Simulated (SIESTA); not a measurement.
# NaAlO3 under changes of volume

One of the cells (10.796 Å³/atom); the others are scaled copies at fixed shape and fractional positions:

```
CELL_PARAMETERS angstrom
3.77924 0.00000 0.00000
0.00000 3.77924 0.00000
0.00000 0.00000 3.77924
ATOMIC_POSITIONS crystal
Al 0.50000 0.50000 0.50000
Na 0.00000 0.00000 0.00000
O 0.00000 0.50000 0.50000
O 0.50000 0.00000 0.50000
O 0.50000 0.50000 0.00000
```

The cell comes from a database or a generator and needn't be the stable form of this composition.

```yaml
Program: SIESTA 5.4.2
Functional: PBEsol
Potentials_or_basis: PseudoDojo 0.4 standard (PBEsol files)
Basis: DZP (energy shift 0.003 Ry; two zetas on semicore shells)
Grid_cutoff: 800 Ry
Energy_shift: 0.003 Ry
k_mesh: 7 × 7 × 7
Occupations: fermi-dirac, width 0.05 eV
Spin: no spin polarisation
```

```tsv
volume (Å³/atom)	energy over the lowest point (meV/atom)	pressure (GPa)
9.949	2.73	3.8
10.161	0.00	0.6
10.372	1.20	-2.2
10.796	13.81	-7.0
11.007	?	?
11.219	37.68	-10.8
```

What does the run at 11.007 Å³/atom give?

Energy over the lowest point 24.47 meV/atom; pressure -9.0 GPa.

Worked out: A Birch-Murnaghan fit of order 3 (a polynomial in V^(-2/3)) to the other rows has its minimum at 10.20 Å³/atom with B0 = V·E''(V) = 140 GPa and B' = 4.4. It gives 24.46 meV/atom at 11.007 Å³/atom, against the run's 24.47, and -dE/dV = -9.1 GPa, against -9.0.

Energies are extrapolated to zero smearing.

Caveats: the basis of atomic orbitals isn't converged, which shifts pressures, moduli and gaps.

Time and hardware: 6 timed runs behind this (PBEsol single point; inputs of 5 atoms) needed 94 s to 2 min of wall time each (median 1.8 min), on one thread of Arm Neoverse V2. Launch command of the longest: `siesta < NaAlO3.fdf > NaAlO3.out 2>&1`. The hosts were shared with other jobs, which can slow a run.
